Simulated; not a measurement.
# Au: energy landscapes, part 2 of 2

The task, for Au: compute the harmonic modes and freeze in mode 4 at growing amplitude.

DFT PBE, scalar-relativistic, plane waves, PAW. The steps go on from the part before.

## 7. At x = -0.100 Å

The COD cell was measured well above room temperature, so it is larger than a cold one.

input.yaml reads:

```yaml
crystal:
  lattice:
    - [0.0, -2.0455, -2.0455]
    - [0.0, 2.0455, -2.0455]
    - [4.091, 0.0, 0.0]
  atoms:
    - { symbol: Au, position: [0.5345688967, 0.5, 0.5] }
    - { symbol: Au, position: [-0.0345688967, 0.0, 0.0] }
basis:
  ecutwfc: 420
kpoints:
  mp_grid: { grid: [16, 16, 12] }
hamiltonian:
  xc: pbe
scf:
  occupations: { method: gaussian, width: 0.15 }
output:
  forces: true
  stress: true
  eigenvalues: true
```

Command:

```console
> dft run input.yaml --threads 2 --pin off --max-ram 5120MiB --backend cpu --events-out ev --progress --plain --runs-dir out
```

Log (excerpt; [...] marks lines left out):

```text
[...]
SCF converged after 6 iterations
Free energy (F): -26298.561968 eV
[...]
E sigma→0 (E₀):  -26298.558895 eV
Entropy (-TS):   -0.006145 eV (-3.072 meV/atom)
Fermi energy:    20.555962 eV
[...]
--- Forces (eV/Å), atoms counted from 1 ---
  atom   1  Au     0.00000000     0.40361392     0.40361392
  atom   2  Au     0.00000000    -0.40361392    -0.40361392
[...]
--- Stress (GPa, compression-positive) ---
       10.603103       0.000000       0.000000
        0.000000       8.598481      -1.171908
        0.000000      -1.171908       8.598481
  P = ⅓ Tr σ = 9.2667 GPa (92.667 kbar)
--- Band table (eV; the first three rows and the last of 567) ---
  k-point 0: bands = ["-84.9164", "-84.8991", "-36.4890", "-36.3562", "-36.3470", "-36.2692", "-36.2646", "-36.2644", "10.6982", "13.4730", "13.8361", "15.7581", "15.7843", "15.9415", "17.3104", "17.3976", "18.4576", "18.7113", "18.9411", "21.5562", "26.2898", "30.5303", "30.8251"]
[...]
```

Run time: 6.2 s. Hardware: 2 threads of Intel Xeon 6975P-C (Granite Rapids), shared host; peak memory 0.62 GiB.

## 8. Point x = 0.050 Å

Changes to input.yaml since step 7:

```diff
@@ -6,4 +6,4 @@
   atoms:
-    - { symbol: Au, position: [0.5345688967, 0.5, 0.5] }
-    - { symbol: Au, position: [-0.0345688967, 0.0, 0.0] }
+    - { symbol: Au, position: [0.4827155517, 0.5, 0.5] }
+    - { symbol: Au, position: [0.0172844483, 0.0, 0.0] }
 basis:
```

Command:

```console
> dft run input.yaml --threads 2 --pin off --max-ram 5120MiB --backend cpu --events-out ev --progress --plain --runs-dir out
```

Log (excerpt; [...] marks lines left out):

```text
[...]
SCF converged after 6 iterations
Free energy (F): -26298.605376 eV
[...]
E sigma→0 (E₀):  -26298.602625 eV
Entropy (-TS):   -0.005501 eV (-2.750 meV/atom)
Fermi energy:    20.549761 eV
[...]
--- Forces (eV/Å), atoms counted from 1 ---
  atom   1  Au     0.00000000    -0.20753753    -0.20753753
  atom   2  Au     0.00000000     0.20753753     0.20753753
[...]
--- Stress (GPa, compression-positive) ---
        8.308475       0.000000       0.000000
        0.000000       8.149395      -0.293621
        0.000000      -0.293621       8.149395
  P = ⅓ Tr σ = 8.2024 GPa (82.024 kbar)
--- Band table (eV; the first three rows and the last of 567) ---
  k-point 0: bands = ["-84.9105", "-84.8946", "-36.4728", "-36.3474", "-36.3451", "-36.2632", "-36.2628", "-36.2621", "10.7003", "13.4874", "13.8116", "15.8293", "15.8380", "15.8754", "17.3481", "17.3714", "18.5002", "18.8372", "18.8955", "21.5453", "26.2803", "30.5219", "30.5964"]
[...]
```

It took 5.5 s on 2 threads of Intel Xeon 6975P-C (Granite Rapids), shared host; peak memory 0.62 GiB.

## 9. At x = 0.175 Å

Changes to input.yaml since step 8:

```diff
@@ -6,4 +6,4 @@
   atoms:
-    - { symbol: Au, position: [0.4827155517, 0.5, 0.5] }
-    - { symbol: Au, position: [0.0172844483, 0.0, 0.0] }
+    - { symbol: Au, position: [0.4395044308, 0.5, 0.5] }
+    - { symbol: Au, position: [0.0604955692, 0.0, 0.0] }
 basis:
```

Command:

```console
> dft run input.yaml --threads 2 --pin off --max-ram 5120MiB --backend cpu --events-out ev --progress --plain --runs-dir out
```

Log (excerpt; [...] marks lines left out):

```text
[...]
SCF converged after 6 iterations
Free energy (F): -26298.448379 eV
[...]
E sigma→0 (E₀):  -26298.445144 eV
Entropy (-TS):   -0.006469 eV (-3.235 meV/atom)
Fermi energy:    20.552410 eV
[...]
--- Forces (eV/Å), atoms counted from 1 ---
  atom   1  Au     0.00000000    -0.65772844    -0.65772844
  atom   2  Au     0.00000000     0.65772844     0.65772844
[...]
--- Stress (GPa, compression-positive) ---
       16.572585       0.000000       0.000000
        0.000000       9.853931      -3.288911
        0.000000      -3.288911       9.853931
  P = ⅓ Tr σ = 12.0935 GPa (120.935 kbar)
--- Band table (eV; the first three rows and the last of 567) ---
  k-point 0: bands = ["-84.9318", "-84.9107", "-36.5330", "-36.3805", "-36.3489", "-36.2824", "-36.2721", "-36.2690", "10.6912", "13.4080", "13.9343", "15.5691", "15.6217", "16.1253", "17.2422", "17.4706", "18.3452", "18.3874", "19.0632", "21.5841", "26.3197", "30.5523", "31.4276"]
[...]
```

Run time: 5.9 s. Hardware: 2 threads of Intel Xeon 6975P-C (Granite Rapids), shared host; peak memory 0.63 GiB.

## 10. x = 0.125 Å

Changes to input.yaml since step 9:

```diff
@@ -6,4 +6,4 @@
   atoms:
-    - { symbol: Au, position: [0.4395044308, 0.5, 0.5] }
-    - { symbol: Au, position: [0.0604955692, 0.0, 0.0] }
+    - { symbol: Au, position: [0.4567888792, 0.5, 0.5] }
+    - { symbol: Au, position: [0.0432111208, 0.0, 0.0] }
 basis:
```

Command:

```console
> dft run input.yaml --threads 2 --pin off --max-ram 5120MiB --backend cpu --events-out ev --progress --plain --runs-dir out
```

Log (excerpt; [...] marks lines left out):

```text
[...]
SCF converged after 6 iterations
Free energy (F): -26298.530181 eV
[...]
E sigma→0 (E₀):  -26298.526984 eV
Entropy (-TS):   -0.006393 eV (-3.196 meV/atom)
Fermi energy:    20.557560 eV
[...]
--- Forces (eV/Å), atoms counted from 1 ---
  atom   1  Au     0.00000000    -0.49454950    -0.49454950
  atom   2  Au     0.00000000     0.49454950     0.49454950
[...]
--- Stress (GPa, compression-positive) ---
       12.284308       0.000000       0.000000
        0.000000       8.935045      -1.795474
        0.000000      -1.795474       8.935045
  P = ⅓ Tr σ = 10.0515 GPa (100.515 kbar)
--- Band table (eV; the first three rows and the last of 567) ---
  k-point 0: bands = ["-84.9208", "-84.9024", "-36.5011", "-36.3628", "-36.3481", "-36.2733", "-36.2665", "-36.2656", "10.6964", "13.4580", "13.8594", "15.7056", "15.7417", "15.9914", "17.2871", "17.4174", "18.4262", "18.6198", "18.9749", "21.5641", "26.2975", "30.5364", "30.9931"]
[...]
```

Run time: 6.1 s. Hardware: 2 threads of Intel Xeon 6975P-C (Granite Rapids), shared host; peak memory 0.63 GiB.

## 11. x = 0.075 Å

Changes to input.yaml since step 10:

```diff
@@ -6,4 +6,4 @@
   atoms:
-    - { symbol: Au, position: [0.4567888792, 0.5, 0.5] }
-    - { symbol: Au, position: [0.0432111208, 0.0, 0.0] }
+    - { symbol: Au, position: [0.4740733275, 0.5, 0.5] }
+    - { symbol: Au, position: [0.0259266725, 0.0, 0.0] }
 basis:
```

Command:

```console
> dft run input.yaml --threads 2 --pin off --max-ram 5120MiB --backend cpu --events-out ev --progress --plain --runs-dir out
```

Log (excerpt; [...] marks lines left out):

```text
Warning: RAYON_NUM_THREADS=2 ignored (pool sized by the plan → 2); use --threads N
[...]
[... 3 set-up lines as earlier in the session ...]
[...]
Crystal: 2 atoms, lattice volume = 34.234 Å³
Basis set: ecut = 420 eV, 673 PW (Γ), exchange–correlation on 40×40×60 points (8 copies of the dense FFT grid, shifted against one another)
Bands: 23, of which v1, the nominal top of the filled ones, is band 19 counted from 1 (18 counted from 0)
[... 2 set-up lines as earlier in the session ...]
k-points: 567 of 3072
[...]
SCF iter   1: F=—  HF=-26298.585602 eV  |F-HF|=—  |Δ(HF+E_count)|=         —  Δρ=1.65e-3  dr2=1.55e-4  ethr=1.77e-3  ⟨swp⟩=4.5  Hψ=48019  notcnv=0
[...]
SCF iter   6: F=-26298.587141 eV  HF=-26298.587141 eV  |F-HF|=9.46e-11  |Δ(HF+E_count)|=   2.51e-9  Δρ=2.92e-6  dr2=1.48e-9  ethr=4.71e-11  ⟨swp⟩=2.5  Hψ=40417  notcnv=0
[...]
SCF converged after 6 iterations
Free energy (F): -26298.587141 eV
[...]
E sigma→0 (E₀):  -26298.584235 eV
Entropy (-TS):   -0.005812 eV (-2.906 meV/atom)
Fermi energy:    20.552859 eV
[...]
--- Forces (eV/Å), atoms counted from 1 ---
  atom   1  Au     0.00000000    -0.30763039    -0.30763039
  atom   2  Au     0.00000000     0.30763039     0.30763039
[...]
--- Stress (GPa, compression-positive) ---
        9.270463       0.000000       0.000000
        0.000000       8.338017      -0.663474
        0.000000      -0.663474       8.338017
  P = ⅓ Tr σ = 8.6488 GPa (86.488 kbar)
--- Band table (eV; the first three rows and the last of 567) ---
  k-point 0: bands = ["-84.9129", "-84.8965", "-36.4795", "-36.3511", "-36.3460", "-36.2657", "-36.2635", "-36.2631", "10.6994", "13.4823", "13.8208", "15.7995", "15.8161", "15.9029", "17.3314", "17.3823", "18.4824", "18.7842", "18.9146", "21.5499", "26.2842", "30.5254", "30.6924"]
[...]
```

Run time: 5.7 s. Hardware: 2 threads of Intel Xeon 6975P-C (Granite Rapids), shared host; peak memory 0.6 GiB.

## 12. Point x = 0.025 Å

Changes to input.yaml since step 11:

```diff
@@ -6,4 +6,4 @@
   atoms:
-    - { symbol: Au, position: [0.4740733275, 0.5, 0.5] }
-    - { symbol: Au, position: [0.0259266725, 0.0, 0.0] }
+    - { symbol: Au, position: [0.4913577758, 0.5, 0.5] }
+    - { symbol: Au, position: [0.0086422242, 0.0, 0.0] }
 basis:
```

Command:

```console
> dft run input.yaml --threads 2 --pin off --max-ram 5120MiB --backend cpu --events-out ev --progress --plain --runs-dir out
```

Log (excerpt; [...] marks lines left out):

```text
Warning: RAYON_NUM_THREADS=2 ignored (pool sized by the plan → 2); use --threads N
[...]
[... 3 set-up lines as earlier in the session ...]
[...]
Crystal: 2 atoms, lattice volume = 34.234 Å³
Basis set: ecut = 420 eV, 673 PW (Γ), exchange–correlation on 40×40×60 points (8 copies of the dense FFT grid, shifted against one another)
Bands: 23, of which v1, the nominal top of the filled ones, is band 19 counted from 1 (18 counted from 0)
[... 2 set-up lines as earlier in the session ...]
k-points: 567 of 3072
[...]
SCF iter   1: F=—  HF=-26298.614925 eV  |F-HF|=—  |Δ(HF+E_count)|=         —  Δρ=1.56e-3  dr2=1.31e-4  ethr=1.77e-3  ⟨swp⟩=4.5  Hψ=47951  notcnv=0
[...]
SCF iter   6: F=-26298.616422 eV  HF=-26298.616422 eV  |F-HF|=3.86e-10  |Δ(HF+E_count)|=   2.46e-9  Δρ=2.44e-6  dr2=7.20e-10  ethr=3.33e-11  ⟨swp⟩=2.5  Hψ=40276  notcnv=0
[...]
SCF converged after 6 iterations
Free energy (F): -26298.616422 eV
[...]
E sigma→0 (E₀):  -26298.613773 eV
Entropy (-TS):   -0.005297 eV (-2.649 meV/atom)
Fermi energy:    20.547718 eV
[...]
--- Forces (eV/Å), atoms counted from 1 ---
  atom   1  Au     0.00000000    -0.10451966    -0.10451966
  atom   2  Au     0.00000000     0.10451966     0.10451966
[...]
--- Stress (GPa, compression-positive) ---
        7.729238       0.000000       0.000000
        0.000000       8.033387      -0.072834
        0.000000      -0.072834       8.033387
  P = ⅓ Tr σ = 7.9320 GPa (79.320 kbar)
--- Band table (eV; the first three rows and the last of 567) ---
  k-point 0: bands = ["-84.9090", "-84.8935", "-36.4687", "-36.3453", "-36.3447", "-36.2625", "-36.2617", "-36.2615", "10.7008", "13.4897", "13.8068", "15.8473", "15.8508", "15.8589", "17.3587", "17.3648", "18.5110", "18.8694", "18.8840", "21.5425", "26.2780", "30.5197", "30.5384"]
[...]
```

Wall time 5.9 s (2 threads of Intel Xeon 6975P-C (Granite Rapids), shared host); peak memory 0.61 GiB.

## 13. The scan collected

The scan, with free energies counted from the undisturbed cell:

```csv
x (Å),ΔE (meV/cell),force along the mode (eV/Å),pressure (GPa)
-0.200,220.8,2.059,13.3
-0.100,58.2,1.142,9.3
0.000,0.0,0.000,7.8
0.025,3.7,-0.296,7.9
0.050,14.7,-0.587,8.2
0.075,33.0,-0.870,8.6
0.125,89.9,-1.399,10.1
0.150,128.0,-1.639,11.0
0.175,171.7,-1.860,12.1
```

Not run, since symmetry makes them alike: 0.200 repeats -0.200, -0.150 repeats 0.150, 0.100 repeats -0.100, -0.050 repeats 0.050. Energy, pressure and gap are the same there.

## 14. Outcome

This closing draws on all 2 parts.

| quantity | value |
| --- | --- |
| modes | 6 from 0 to 154 cm⁻¹ |
| harmonic wavenumber of the mode (freezing in a mode) | 91 cm⁻¹ |
| the same from the force at an amplitude of 0.025 Å (freezing in a mode) | 90 cm⁻¹ |

Normal modes: no mode of this cell is imaginary beyond 10 cm⁻¹; other wave vectors were not probed. Freezing in a mode: the force at the smallest amplitude gives 90 cm⁻¹ against 91 cm⁻¹ from the phonon run, so the curve is close to a parabola there. The undisturbed cell stays the lowest of the sampled points. The runs treat Au without spin-orbit coupling.
